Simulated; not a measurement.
# ZrTaN: from a guess to a relaxed structure, part 3 of 3

Aim: relax a trial structure of ZrTaN and see where it ends.

DFT PBE, scalar-relativistic, plane waves, PAW.

**5. Spin check on a coarse mesh**

Contents of input.yaml:

```yaml
crystal:
  lattice:
    - [3.0622987778, 0.0, 0.0]
    - [0.0, 3.0622987778, 0.0]
    - [0.0, 0.0, 4.6991109355]
  atoms:
    - { symbol: Zr, position: [0.5, 0.5, 0.5] }
    - { symbol: Ta, position: [0.0, 0.0, 0.0], spin: 1.0 }
    - { symbol: "N", position: [0.5, 0.5, 0.0] }
basis:
  ecutwfc: 420
kpoints:
  mp_grid: { grid: [6, 6, 4] }
hamiltonian:
  xc: pbe
scf:
  occupations: { method: gaussian, width: 0.1 }
  lower_state_search: "off"
output:
  forces: true
  stress: true
  eigenvalues: true
  populations: true
magnetization:
  spin_polarized: true
```

Launch:

```console
$ dft run input.yaml --threads 1 --pin off --max-ram 2560MiB --backend cpu --events-out ev --progress --plain --runs-dir out
```

The program printed, cut to the lines that bear on the results:

```text
[...]
SCF converged after 15 iterations
Magnetization: -0.0000 μB (15.0000 up, 15.0000 down)
Absolute magnetization: 0.0000 μB (∫|ρ↑−ρ↓|, with the PAW one-centre terms)
Spin contamination: 0.0000 ħ² per cell (⟨S²⟩ above its minimum at these occupations)
[...]
  k-point 0 ↑: bands = ["-51.2206", "-31.2621", "-17.6848", "-17.6848", "-17.5677", "-9.4736", "-8.9073", "-8.9073", "0.2816", "12.3313", "12.9925", "13.6787", "14.2120", "14.2120", "16.9926", "17.5847", "17.5847", "18.9886", "19.2999", "21.7424"]
[...]
--- Löwdin populations: 3 sites ---
  site symbol       q [e]    m [muB]
     0     Zr     11.7713    -0.0000
     1     Ta     12.3761     0.0000
     2      N      5.6832    -0.0000
  spilling = 0.005648 (of n_electrons = 30.000000)
```

It took 6.7 s on 1 thread of Arm Neoverse V1, shared host; peak memory 0.34 GiB.

By site:

| atom | Löwdin electrons |
| --- | --- |
| Zr1 | 11.77 |
| Ta2 | 12.38 |
| N3 | 5.68 |

The Löwdin counts miss 0.17 of the 30 electrons, which the atomic orbitals do not span, so they are no charges.

The same cell is solved with trial moments on Ta. The largest site moment that stays is 0.00 μB and the cell's total 0.00 μB. The workflow keeps spin only above 0.25 μB on a site, so the next run goes without spin.

**6. Final relaxation**

The end of the coarse run is made exact in the group found at a tolerance of 0.06 Å and reduced to its primitive cell.

Contents of input.yaml:

```yaml
crystal:
  lattice:
    - [3.0622987778, 0.0, 0.0]
    - [0.0, 3.0622987778, 0.0]
    - [0.0, 0.0, 4.6991109355]
  atoms:
    - { symbol: Zr, position: [0.5, 0.5, 0.5] }
    - { symbol: Ta, position: [0.0, 0.0, 0.0] }
    - { symbol: "N", position: [0.5, 0.5, 0.0] }
basis:
  ecutwfc: 420
kpoints:
  mp_grid: { grid: [16, 16, 10] }
hamiltonian:
  xc: pbe
scf:
  occupations: { method: gaussian, width: 0.1 }
output:
  forces: true
  stress: true
  eigenvalues: true
relax:
  adjacent_minimum: "off"
  f_tol: 0.01
  max_steps: 80
  cell: { stress_tol: 0.05 }
```

Launch:

```console
$ dft run input.yaml --threads 1 --pin off --max-ram 2560MiB --backend cpu --events-out ev --progress --plain --runs-dir out
```

The program printed:

```text
Warning: RAYON_NUM_THREADS=1 ignored (pool sized by the plan → 1); use --threads N
[... 10 set-up lines as earlier in the session ...]
Crystal: 3 atoms, lattice volume = 44.067 Å³
Basis set: ecut = 420 eV, 855 PW (Γ), exchange–correlation on 48×48×64 points (8 copies of the dense FFT grid, shifted against one another)
Bands: 19, of which v1, the nominal top of the filled ones, is band 15 counted from 1 (14 counted from 0)
[... 1 set-up line as earlier in the session ...]
Space group: P4/mmm (ITA 123), of the structure as read, at distance tolerance 3.5e-5 Å
k-points: 270 of 2560
[... 10 set-up lines as earlier in the session ...]
SCF iter   1: F=—  HF=-14502.901214 eV  |F-HF|=—  |Δ(HF+E_count)|=         —  Δρ=1.05e-2  dr2=5.02e-2  ethr=1.77e-3  ⟨swp⟩=5.0  Hψ=23032  notcnv=0
preconditioner: auto → Kerker (q_TF=auto, 2.559 Å⁻¹)  [metal: Δε(μ)=0.008 eV  Ē_g=7.636 eV  σ=0.100 eV  W_gap=0.05  n_scr=14 (ndim 8)  ℏωp=20.9 eV  f_vac=0.000  D(μ)=1.48/eV (n_scr^D=14)]
SCF iter   2: F=—  HF=-14502.893689 eV  |F-HF|=—  |Δ(HF+E_count)|=   7.53e-3  Δρ=5.29e-3  dr2=8.26e-3  ethr=1.67e-4  ⟨swp⟩=1.0  Hψ=7295  notcnv=0
SCF iter   3: F=—  HF=-14502.892572 eV  |F-HF|=—  |Δ(HF+E_count)|=   1.12e-3  Δρ=2.01e-3  dr2=1.81e-3  ethr=2.75e-5  ⟨swp⟩=1.6  Hψ=5392  notcnv=0
SCF iter   4: F=—  HF=-14502.892282 eV  |F-HF|=—  |Δ(HF+E_count)|=   2.90e-4  Δρ=6.88e-4  dr2=1.99e-4  ethr=6.04e-6  ⟨swp⟩=2.0  Hψ=6652  notcnv=0
SCF iter   5: F=—  HF=-14502.892236 eV  |F-HF|=—  |Δ(HF+E_count)|=   4.59e-5  Δρ=2.09e-4  dr2=2.00e-5  ethr=6.62e-7  ⟨swp⟩=2.0  Hψ=6853  notcnv=0
SCF iter   6: F=—  HF=-14502.892137 eV  |F-HF|=—  |Δ(HF+E_count)|=   9.93e-5  Δρ=3.37e-5  dr2=3.90e-7  ethr=6.67e-8  ⟨swp⟩=2.1  Hψ=6393  notcnv=0
SCF iter   7: F=-14502.892137 eV  HF=-14502.892137 eV  |F-HF|=6.59e-9  |Δ(HF+E_count)|=   2.42e-8  Δρ=5.96e-6  dr2=1.69e-8  ethr=3.33e-10  ⟨swp⟩=5.5  Hψ=21117  notcnv=0
SCF 1 converged in 7 iterations: F = -14502.892137 eV  dr2 = 1.69e-8
relax step   1: F+E_penalty+E_count = -14502.89213685 eV  Δ(F+E_penalty+E_count) = +0.000e0 eV  max|allowed force component| = 2.238e-28 eV/Å  Δτ_max = 0.0000 Å  P = -0.060 GPa  Ω = 44.067 Å³  (7 SCF iters, dr2 threshold 1.00e-7 eV, accepted)
Crystal: 3 atoms, lattice volume = 44.178 Å³
[... 2 set-up lines as earlier in the session ...]
iter 1 solved again at ethr=2.32e-6 eV; its pass at ethr=3.10e-3 eV (dr2=6.96e-4 eV) is discarded
SCF iter   1: F=—  HF=-14502.894510 eV  |F-HF|=—  |Δ(HF+E_count)|=         —  Δρ=1.44e-3  dr2=6.83e-4  ethr=2.32e-6  ⟨swp⟩=1.6  Hψ=32435  notcnv=0
preconditioner: auto → Kerker (q_TF=auto, 2.558 Å⁻¹)  [metal: Δε(μ)=0.011 eV  Ē_g=7.604 eV  σ=0.100 eV  W_gap=0.06  n_scr=14 (ndim 8)  ℏωp=20.9 eV  f_vac=0.000  D(μ)=1.51/eV (n_scr^D=14)]
SCF iter   2: F=—  HF=-14502.894346 eV  |F-HF|=—  |Δ(HF+E_count)|=   1.64e-4  Δρ=7.99e-4  dr2=2.24e-4  ethr=2.28e-6  ⟨swp⟩=1.0  Hψ=5143  notcnv=0
SCF iter   3: F=—  HF=-14502.894161 eV  |F-HF|=—  |Δ(HF+E_count)|=   1.85e-4  Δρ=2.34e-4  dr2=3.23e-5  ethr=7.47e-7  ⟨swp⟩=2.1  Hψ=6956  notcnv=0
SCF iter   4: F=—  HF=-14502.894153 eV  |F-HF|=—  |Δ(HF+E_count)|=   7.24e-6  Δρ=7.70e-5  dr2=1.96e-6  ethr=1.08e-7  ⟨swp⟩=2.0  Hψ=6714  notcnv=0
SCF iter   5: F=-14502.894153 eV  HF=-14502.894153 eV  |F-HF|=4.50e-8  |Δ(HF+E_count)|=   2.52e-7  Δρ=1.54e-5  dr2=8.44e-8  ethr=1.00e-9  ⟨swp⟩=5.5  Hψ=22853  notcnv=0
the search or the solves at the SCF's close seem to have found levels that the self-consistency loop had missed (the run counts 1). By its estimate they hold under 1e-12 electrons; where the run keeps them, the occupations were computed again with them
SCF 2 converged in 5 iterations: F = -14502.894153 eV  dr2 = 8.44e-8
relax step   2: F+E_penalty+E_count = -14502.89415305 eV  Δ(F+E_penalty+E_count) = -2.016e-3 eV  max|allowed force component| = 9.203e-31 eV/Å  Δτ_max = 0.0000 Å  P = -0.313 GPa  Ω = 44.178 Å³  energy of the carried Pulay correction = -1.397e-4 eV  (5 SCF iters, dr2 threshold 3.00e-7 eV, accepted)
Crystal: 3 atoms, lattice volume = 44.028 Å³
Basis set: ecut = 420 eV, 847 PW (Γ), exchange–correlation on 48×48×64 points (8 copies of the dense FFT grid, shifted against one another)
iter 1 solved again at ethr=3.88e-7 eV; its pass at ethr=3.10e-3 eV (dr2=1.17e-4 eV) is discarded
SCF iter   1: F=—  HF=-14502.894434 eV  |F-HF|=—  |Δ(HF+E_count)|=         —  Δρ=4.38e-4  dr2=1.11e-4  ethr=3.88e-7  ⟨swp⟩=2.0  Hψ=31078  notcnv=0
preconditioner: auto → Kerker (q_TF=auto, 2.559 Å⁻¹)  [metal: Δε(μ)=0.011 eV  Ē_g=7.629 eV  σ=0.100 eV  W_gap=0.06  n_scr=14 (ndim 8)  ℏωp=20.9 eV  f_vac=0.000  D(μ)=1.50/eV (n_scr^D=14)]
SCF iter   2: F=—  HF=-14502.894311 eV  |F-HF|=—  |Δ(HF+E_count)|=   1.23e-4  Δρ=1.46e-4  dr2=1.35e-5  ethr=3.72e-7  ⟨swp⟩=2.0  Hψ=6784  notcnv=0
SCF iter   3: F=—  HF=-14502.894309 eV  |F-HF|=—  |Δ(HF+E_count)|=   2.21e-6  Δρ=6.94e-5  dr2=2.73e-6  ethr=4.49e-8  ⟨swp⟩=1.1  Hψ=5145  notcnv=0
SCF iter   4: F=-14502.894308 eV  HF=-14502.894308 eV  |F-HF|=2.13e-7  |Δ(HF+E_count)|=   7.65e-7  Δρ=1.67e-5  dr2=2.97e-7  ethr=1.00e-9  ⟨swp⟩=3.0  Hψ=21411  notcnv=0
SCF 3 converged in 4 iterations: F = -14502.894308 eV  dr2 = 2.97e-7
relax step   3: F+E_penalty+E_count = -14502.89430787 eV  Δ(F+E_penalty+E_count) = -1.548e-4 eV  max|allowed force component| = 3.155e-30 eV/Å  Δτ_max = 0.0000 Å  P = +0.478 GPa  Ω = 44.028 Å³  energy of the carried Pulay correction = +9.158e-5 eV  (4 SCF iters, dr2 threshold 3.00e-7 eV, rejected (line search))
Crystal: 3 atoms, lattice volume = 44.120 Å³
iter 1 solved again at ethr=1.28e-7 eV; its pass at ethr=3.10e-3 eV (dr2=3.84e-5 eV) is discarded
SCF iter   1: F=—  HF=-14502.894422 eV  |F-HF|=—  |Δ(HF+E_count)|=         —  Δρ=2.50e-4  dr2=3.61e-5  ethr=1.28e-7  ⟨swp⟩=2.0  Hψ=31051  notcnv=0
preconditioner: auto → Kerker (q_TF=auto, 2.558 Å⁻¹)  [metal: Δε(μ)=0.003 eV  Ē_g=7.616 eV  σ=0.100 eV  W_gap=0.02  n_scr=14 (ndim 8)  ℏωp=20.9 eV  f_vac=0.000  D(μ)=1.51/eV (n_scr^D=14)]
SCF iter   2: F=—  HF=-14502.894314 eV  |F-HF|=—  |Δ(HF+E_count)|=   1.08e-4  Δρ=7.41e-5  dr2=3.05e-6  ethr=1.20e-7  ⟨swp⟩=2.0  Hψ=6801  notcnv=0
SCF iter   3: F=—  HF=-14502.894311 eV  |F-HF|=—  |Δ(HF+E_count)|=   2.28e-6  Δρ=3.41e-5  dr2=5.61e-7  ethr=1.02e-8  ⟨swp⟩=1.1  Hψ=5164  notcnv=0
SCF iter   4: F=—  HF=-14502.894311 eV  |F-HF|=—  |Δ(HF+E_count)|=   1.31e-7  Δρ=7.18e-6  dr2=5.21e-8  ethr=1.87e-9  ⟨swp⟩=2.5  Hψ=9264  notcnv=0
SCF iter   5: F=—  HF=-14502.894311 eV  |F-HF|=—  |Δ(HF+E_count)|=   9.78e-9  Δρ=2.75e-6  dr2=3.35e-9  ethr=1.74e-10  ⟨swp⟩=2.0  Hψ=5910  notcnv=0
SCF iter   6: F=—  HF=-14502.894311 eV  |F-HF|=—  |Δ(HF+E_count)|=  6.15e-10  Δρ=5.21e-7  dr2=1.24e-10  ethr=1.12e-11  ⟨swp⟩=2.2  Hψ=6967  notcnv=0
SCF iter   7: F=-14502.894311 eV  HF=-14502.894311 eV  |F-HF|=7.28e-12  |Δ(HF+E_count)|=  5.46e-12  Δρ=1.16e-7  dr2=7.44e-12  ethr=1.00e-12  ⟨swp⟩=6.0  Hψ=22854  notcnv=0
SCF 4 converged in 7 iterations: F = -14502.894311 eV  dr2 = 7.44e-12
relax step   4: F+E_penalty+E_count = -14502.89431119 eV  Δ(F+E_penalty+E_count) = -1.581e-4 eV  max|allowed force component| = 3.471e-29 eV/Å  Δτ_max = 0.0000 Å  P = -0.001 GPa  Ω = 44.120 Å³  energy of the carried Pulay correction = -4.928e-5 eV  (7 SCF iters, accepted)
[... 1 set-up line as earlier in the session ...]
iter 1 solved again at ethr=7.19e-8 eV; its pass at ethr=3.10e-3 eV (dr2=2.16e-5 eV) is discarded
SCF iter   1: F=—  HF=-14502.894486 eV  |F-HF|=—  |Δ(HF+E_count)|=         —  Δρ=5.67e-5  dr2=6.88e-8  ethr=7.19e-8  ⟨swp⟩=3.5  Hψ=36918  notcnv=0
preconditioner: auto → Kerker (q_TF=auto, 2.558 Å⁻¹)  [metal: Δε(μ)=0.003 eV  Ē_g=7.617 eV  σ=0.100 eV  W_gap=0.02  n_scr=14 (ndim 8)  ℏωp=20.9 eV  f_vac=0.000  D(μ)=1.51/eV (n_scr^D=14)]
SCF iter   2: F=—  HF=-14502.894385 eV  |F-HF|=—  |Δ(HF+E_count)|=   1.01e-4  Δρ=2.86e-5  dr2=1.85e-8  ethr=2.29e-10  ⟨swp⟩=2.5  Hψ=9163  notcnv=0
SCF iter   3: F=—  HF=-14502.894386 eV  |F-HF|=—  |Δ(HF+E_count)|=   6.00e-7  Δρ=8.91e-6  dr2=2.28e-9  ethr=6.17e-11  ⟨swp⟩=2.0  Hψ=6613  notcnv=0
SCF iter   4: F=—  HF=-14502.894386 eV  |F-HF|=—  |Δ(HF+E_count)|=   6.00e-8  Δρ=7.21e-7  dr2=1.14e-10  ethr=7.62e-12  ⟨swp⟩=2.0  Hψ=6374  notcnv=0
SCF iter   5: F=-14502.894386 eV  HF=-14502.894386 eV  |F-HF|=2.00e-11  |Δ(HF+E_count)|=  7.46e-11  Δρ=3.00e-7  dr2=1.28e-11  ethr=1.00e-12  ⟨swp⟩=5.9  Hψ=20858  notcnv=0
SCF 5 converged in 5 iterations: F = -14502.894386 eV  dr2 = 1.28e-11
relax step   5: F+E_penalty+E_count = -14502.89438589 eV  Δ(F+E_penalty+E_count) = -7.470e-5 eV  max|allowed force component| = 1.131e-29 eV/Å  Δτ_max = 0.0000 Å  P = +0.003 GPa  Ω = 44.120 Å³  stress off target by 2.45e-2 GPa  SCF on the basis re-selected at this cell (its energy is not comparable with the rows above)  (5 SCF iters)
basis re-selected at this cell: Δ(F+E_penalty+E_count) = -7.470e-5 eV, ΔP = +0.004 GPa vs the last step (what re-selecting the basis moved, of the pressure what is left beyond the Pulay correction that the steps carried, after the strain that the cell walked since its last selection, with what the two solves' SCF thresholds leave and, on support functions, any second-order correction that the steps lacked; it is no measure of the basis error at this ecutwfc). This SCF's stress stands 2.45e-2 GPa from its target on what of the cell is left free (relax.cell.stress_tol is 5.00e-2 GPa) and its largest allowed force component is 1.13e-29 eV/Å (relax.f_tol is 1.00e-2 eV/Å): within both
SCF converged after 5 iterations
Free energy (F): -14502.894386 eV
Harris-Foulkes:  -14502.894386 eV  (|F-HF|=2.00e-11)
Internal energy: -14502.886836 eV  (E = F + TS)
E sigma→0 (E₀):  -14502.890611 eV
Entropy (-TS):   -0.007550 eV (-2.517 meV/atom)
Fermi energy:    17.128807 eV
--- Per-component energies (eV) ---
  E_band       = -162.345622
  E_kinetic    = 832.357347
  E_local      = -1340.052978  (includes V_loc(G=0)·N_el)
  E_nonlocal   = 139.221885
  E_hartree    = 446.007607
  E_xc         = -441.712083
  E_vxc        = -473.469470  (∫ρ·V_xc dr)
  E_paw        = -11477.833587  (= ΣΔE_a)
  E_vpaw       = -212.417885  (= ΣTr[D̂ρ^β])
  E_aug_tail   = 0.000291  (compensation charges beyond the density's cutoff)
  E_ewald      = -2660.875318
  E_smearing   = -0.007550  (= −TS)
  E_closure    = 0.000000  (closes the sum)
  Σ components = -14502.894386   (vs F -14502.894386, Δ=0.00e0)
--- Forces (eV/Å), atoms counted from 1 ---
  atom   1  Zr    -0.00000000     0.00000000     0.00000000
  atom   2  Ta     0.00000000     0.00000000     0.00000000
  atom   3  N     -0.00000000    -0.00000000     0.00000000
  max |Σ_I F_I| component: 2.29e-29 eV/Å
--- Stress (GPa, compression-positive) ---
       -0.007938      -0.000000      -0.000000
       -0.000000      -0.007938       0.000000
       -0.000000       0.000000       0.024535
  P = ⅓ Tr σ = 0.0029 GPa (0.029 kbar)
--- Band table (eV; the first three rows and the last of 270) ---
  k-point 0: bands = ["-51.2514", "-31.2902", "-17.7153", "-17.7153", "-17.5936", "-9.4880", "-8.9270", "-8.9270", "0.2326", "12.3167", "12.9116", "13.6473", "14.1906", "14.1906", "16.9104", "17.6085", "17.6085", "18.8647", "19.3046"]
  k-point 1: bands = ["-51.2514", "-31.2902", "-17.7152", "-17.7152", "-17.5925", "-9.4980", "-8.9272", "-8.9272", "0.2769", "12.2082", "12.9324", "13.6782", "14.1642", "14.1642", "16.8378", "17.6979", "17.6979", "18.6853", "19.3144"]
  k-point 2: bands = ["-51.2514", "-31.2904", "-17.7150", "-17.7150", "-17.5895", "-9.5239", "-8.9279", "-8.9279", "0.3952", "11.8496", "13.1149", "13.7648", "14.0989", "14.0989", "16.6456", "17.9431", "17.9431", "18.1279", "19.3406"]
  k-point 269: bands = ["-51.2033", "-31.1254", "-18.1452", "-18.1452", "-17.4840", "-9.6168", "-9.6168", "-9.3777", "1.3272", "12.1836", "12.1846", "12.1846", "14.9849", "15.5747", "15.5747", "18.0811", "18.5803", "18.5803", "22.0907"]
--- Relaxed structure (4 steps of the walk, 3 accepted, 1 SCFs on fresh bases) ---
  F+E_penalty+E_count = -14502.89438589 eV   max|allowed force component| = 1.131e-29 eV/Å   (the final SCF, on the basis selected at the relaxed cell)
  cell:  # Å, volume = 44.1199 Å³
    - [3.0536493986702626, 3.130778759695438e-35, -3.0472913261035598e-33]
    - [-5.217964599492396e-35, 3.0536493986702626, 2.0871858397969585e-35]
    - [-4.547970101070491e-33, 3.2027958458242895e-35, 4.7314673944753425]
  atoms:
    - { symbol: Zr, position: [0.49999999999999994, 0.49999999999999994, 0.4999999999999999] }
    - { symbol: Ta, position: [-6.935811015158419e-34, 2.6185657284623987e-36, 0.0] }
    - { symbol: N, position: [0.49999999999999994, 0.49999999999999994, 4.276423536147513e-50] }
```

Run time: 70 s. Hardware: 1 thread of Arm Neoverse V1, shared host; peak memory 0.49 GiB.

Relaxation path:

```
step  E - E(step 1) (eV/cell)  largest force component (eV/Å)  pressure (GPa)  volume (Å³)
   1                   0.0000                          0.0000           -0.06        44.07
   2                  -0.0020                          0.0000           -0.31        44.18
   3                  -0.0022                          0.0000            0.48        44.03
   4                  -0.0022                          0.0000            0.00        44.12
   5                  -0.0022                          0.0000            0.00        44.12
```

Step 1 is the start. Step 5 repeats the geometry before it on a plane-wave basis chosen anew for that cell, so its energy need not be comparable with the rows above. Step 3 was tried and not accepted.

|  | before | after | change |
| --- | --- | --- | --- |
| a (Å) | 3.062 | 3.054 | -0.3 % |
| b (Å) | 3.062 | 3.054 | -0.3 % |
| c (Å) | 4.699 | 4.731 | +0.7 % |
| volume (Å³/atom) | 14.69 | 14.71 | +0.1 % |
| shortest distance (Å) | 2.165 | 2.159 | -0.3 % |
| space group (0.01 Å) | P4/mmm | P4/mmm | same |

Forces and stress were held to the start's 16 operations: a distortion of lower symmetry was not tested.

**7. Changing settings: dispersion d3bj**

Contents of input.yaml:

```yaml
crystal:
  lattice:
    - [3.0536493987, 0.0, 0.0]
    - [0.0, 3.0536493987, 0.0]
    - [0.0, 0.0, 4.7314673945]
  atoms:
    - { symbol: Zr, position: [0.5, 0.5, 0.5] }
    - { symbol: Ta, position: [0.0, 0.0, 0.0] }
    - { symbol: "N", position: [0.5, 0.5, 0.0] }
basis:
  ecutwfc: 420
kpoints:
  mp_grid: { grid: [16, 16, 10] }
hamiltonian:
  xc: pbe
  dispersion: d3bj
scf:
  occupations: { method: gaussian, width: 0.1 }
output:
  forces: true
  eigenvalues: true
  stress: true
```

Launch:

```console
$ dft run input.yaml --threads 1 --pin off --max-ram 2560MiB --backend cpu --events-out ev --progress --plain --runs-dir out
```

The program printed, cut to the lines that bear on the results:

```text
Warning: RAYON_NUM_THREADS=1 ignored (pool sized by the plan → 1); use --threads N
[...]
[... 5 set-up lines as earlier in the session ...]
[...]
Crystal: 3 atoms, lattice volume = 44.120 Å³
[...]
--- Stress (GPa, compression-positive) ---
       -5.514392       0.000000       0.000000
        0.000000      -5.514392       0.000000
        0.000000       0.000000      -5.432704
  P = ⅓ Tr σ = -5.4872 GPa (-54.872 kbar)
--- Band table (eV; the first three rows and the last of 270) ---
  k-point 0: bands = ["-51.2515", "-31.2901", "-17.7153", "-17.7153", "-17.5937", "-9.4880", "-8.9269", "-8.9269", "0.2326", "12.3167", "12.9116", "13.6472", "14.1906", "14.1906", "16.9105", "17.6085", "17.6085", "18.8647", "19.3046"]
[...]
```

Wall time 15 s (1 thread of Arm Neoverse V1, shared host); peak memory 0.47 GiB.

| run | ending | energy change | pressure (GPa) | gap (eV) | force (eV/Å) | cycles | time |
| --- | --- | --- | --- | --- | --- | --- | --- |
| step 6 | converged | 0 | 0.0 | 0.00 | 0.00 | - | 70 s |
| variant | converged | -481.5 meV/atom (offset of the dispersion model) | -5.5 | 0.00 | 0.00 | 7 | 15 s |

Changing the dispersion term moves the energy by -481.5 meV/atom, and the pressure goes from 0.0 to -5.5 GPa. The dispersion term adds attraction between atoms and pulls the pressure down.

**8. Results**

The summary covers parts 1 to 3. Changes of volume or cell count from the first structure of part 1.

```
                                                              quantity                                                                      value
                                symmetry at the end (tolerance 0.05 Å)                                               space group P4/mmm (No. 123)
                                                     conventional cell  a = 3.054 Å, b = 3.054 Å, c = 4.731 Å, α = 90.00°, β = 90.00°, γ = 90.00°
                                                                volume                                                              14.71 Å³/atom
energy over the elements (uncorrected; H, N, O, F and Cl as molecules)                                                              -0.93 eV/atom
                                                       gap on the mesh                                                               none (metal)
```

What this shows: The space group P4/mmm (No. 123) is kept, and the volume per atom grows by 12.6 % from the first guess. It lies below the elements, which doesn't yet make it stable: competing phases were not computed in this session. No finished test with a distortion of lower symmetry is shown, so the end may be a saddle point. Spin-orbit coupling is left out for Ta. Other magnetic orders were not searched.
